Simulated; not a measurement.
# GdFeAsO (P4/nmm): from the first guess to the electronic structure

What volume does GdFeAsO (P4/nmm) take, and is it a metal or an insulator at this level? The pressure is brought towards zero step by step, and the electronic structure follows.

Program: an electronic-structure code. Level of theory: DFT PBE, scalar-relativistic, plane waves, PAW. These are calculated values, not measurements.

### Step 1. The system as given

It takes space group P4/nmm (No. 129, tetragonal). Conventional cell: a = 3.921 Å, b = 3.921 Å, c = 8.457 Å, α = 90.00°, β = 90.00°, γ = 90.00°. Gd (site symmetry 4mm) has 4 O at 2.29 Å in its first shell of neighbours. Fe (site symmetry -4m2) has 4 As at 2.37 Å in its first shell of neighbours. As (site symmetry 4mm) has 4 Fe at 2.37 Å in its first shell of neighbours. O (site symmetry -4m2) is surrounded by 4 Gd at 2.29 Å.

Coordinates:

```xyz
8
Lattice="3.9210 0.0000 0.0000 0.0000 3.9210 0.0000 0.0000 0.0000 8.4570" Properties=species:S:1:pos:R:3 pbc="T T T"
Gd    1.9605    0.0000    1.1831
Gd    0.0000    1.9605    7.2739
Fe    0.0000    0.0000    4.2285
Fe    1.9605    1.9605    4.2285
As    1.9605    0.0000    5.5520
As    0.0000    1.9605    2.9050
O     0.0000    0.0000    0.0000
O     1.9605    1.9605    0.0000
```

The moments start at Gd 7.00; Fe 4.00 μB.

### Step 2. Full relaxation

Contents of input.yaml:

```yaml
crystal:
  lattice:
    - [3.921, 0.0, 0.0]
    - [0.0, 3.921, 0.0]
    - [0.0, 0.0, 8.457]
  atoms:
    - { symbol: Gd, position: [0.5, 0.0, 0.1399], spin: 7.0 }
    - { symbol: Gd, position: [0.0, 0.5, 0.8601], spin: 7.0 }
    - { symbol: Fe, position: [0.0, 0.0, 0.5], spin: 4.0 }
    - { symbol: Fe, position: [0.5, 0.5, 0.5], spin: 4.0 }
    - { symbol: As, position: [0.5, 0.0, 0.6565] }
    - { symbol: As, position: [0.0, 0.5, 0.3435] }
    - { symbol: O, position: [0.0, 0.0, 0.0] }
    - { symbol: O, position: [0.5, 0.5, 0.0] }
basis:
  ecutwfc: 420
  ecutrho_ratio: 4
kpoints:
  mp_grid: { grid: [8, 8, 4] }
hamiltonian:
  xc: pbe
scf:
  occupations: { method: gaussian, width: 0.05 }
output:
  forces: true
  stress: true
  eigenvalues: true
  populations: true
magnetization:
  spin_polarized: true
relax:
  f_tol: 0.01
  max_steps: 60
  cell: { stress_tol: 0.04 }
```

On the command line:

```
dft run input.yaml --threads 4 --pin off --max-ram 10240MiB --backend cpu --events-out ev --progress --plain --runs-dir out
```

The runs that follow: The electronic structure.

**Question.** What will these runs give? Wanted: space group; conventional cell; volume; pressure; gap; states at the Fermi level; spin moments in spheres; Bader charges.

**Answer**, as computed:

| quantity | value |
| --- | --- |
| space group | P4/nmm (No. 129) |
| conventional cell | a = 3.914 Å, b = 3.914 Å, c = 8.315 Å, α = 90.00°, β = 90.00°, γ = 90.00° |
| volume | 15.920 Å³/atom |
| pressure | 0.00 GPa |
| gap | none (metal) |
| states at the Fermi level | about 5.1 (mean within 0.5 eV; 3.3 at the level itself) per eV per cell |
| spin moments in spheres | Gd 6.76; Fe 0.31 μB |
| Bader charges | Gd +1.93; Fe +0.14; As -0.77; O -1.30 e |

What this shows: Over the one relaxation shown the cell moved from 16.25 to 15.92 Å³/atom, a change of -2.0 %, where the pressure is zero within 0.01 GPa. Only this one magnetic order is considered here. Bands cross the Fermi level, so it is a metal at this level; the largest share of the states at the Fermi level is Fe 3d (83 % of the projected weight). Gd gives up the most charge, +1.93 e by Bader's partition. Against the measured lattice constant a of GdFeAsO, 3.921 Å (300 K; powder; “Moderate interaction between 3d- and 4f-electrons and ferrimagnetism in Co-doped GdFeAsO”, 2012, arxiv:1212.0222), the calculated 3.914 Å is off by -0.2 %. The calculation is for 0 K without zero-point motion. Against the measured lattice constant c of GdFeAsO, 8.457 Å (300 K; powder; “Moderate interaction between 3d- and 4f-electrons and ferrimagnetism in Co-doped GdFeAsO”, 2012, arxiv:1212.0222), the calculated 8.315 Å is off by -1.7 %. No U or exact exchange acts on the open f shell of Gd, so the metal found here may be the functional's error. Spin–orbit coupling is left out, though the cell holds Gd; it splits the 4f levels.

**Sources of the measured values.**

From “Moderate interaction between 3d- and 4f-electrons and ferrimagnetism in Co-doped GdFeAsO”, 2012, arxiv:1212.0222, for a powder of GdFeAsO at 300 K: lattice constant a 3.921 Å; lattice constant c 8.457 Å.

Time and hardware: of two timed runs behind this (inputs of 8 atoms), the shorter took 2.3 min of wall time and the longer 5.3 min, on 4 threads of Arm Neoverse V1. Of these: PBE cell relaxation, 5.3 min. The hosts were shared with other jobs. The program was a development build.
